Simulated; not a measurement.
CaCu2P2: single point with PBE

CaCu2P2:

```
CELL_PARAMETERS angstrom
-2.00325 2.00325 4.83649
2.00325 -2.00325 4.83649
2.00325 2.00325 -4.83649
ATOMIC_POSITIONS crystal
Cu 0.23659 0.74096 0.48156
Cu 0.73718 0.24746 0.48712
Ca 0.99489 0.00287 0.99073
P 0.37698 0.37752 0.99613
P 0.61252 0.61768 0.98750
```

The cell comes from a database or a generator and needn't be the stable form of this composition.

The cell isn't the ideal one: atoms moved at random, drawn with an rms of 0.05 Å.

* Program: an electronic-structure code
* Task: single point
* Functional: PBE
* Potentials or basis: built-in PAW
* Cutoff: 420 eV (not typed: the program's choice for these potentials)
* k mesh: 9 × 9 × 9
* Occupations: fermi-dirac, width 0.05 eV
* Spin: no spin polarisation

```
Pressure               : 2.5 GPa
Largest force          : 0.442 eV/Å
Band gap on the k mesh : none (metal or under the smearing width)
```

Forces on the atoms (eV/Å):
```
Cu   0.112  0.010  0.165
Cu  -0.065  0.167  0.128
Ca  -0.038  0.025 -0.212
P   -0.096 -0.173  0.351
P    0.087 -0.030 -0.432
```

Stress tensor (GPa, compression positive):
```
 2.33 -0.01 -0.21
-0.01  2.43 -0.22
-0.21 -0.22  2.67
```

Levels at points of the mesh, in eV from the Fermi level:
| k point | band 25 | band 26 | band 27 | band 28 | band 29 | band 30 | band 31 | band 32 | band 33 | band 34 |
| --- | --- | --- | --- | --- | --- | --- | --- | --- | --- | --- |
| (0.00, 0.00, 0.00) | -3.00 | -2.80 | -2.79 | -1.05 | -1.05 | -0.21 | 1.90 | 1.92 | 2.07 | 2.99 |

It took 78 s on 2 threads of Intel(R) Xeon(R) Processor @ 2.70GHz, on a shared host, peak memory 0.95 GiB.
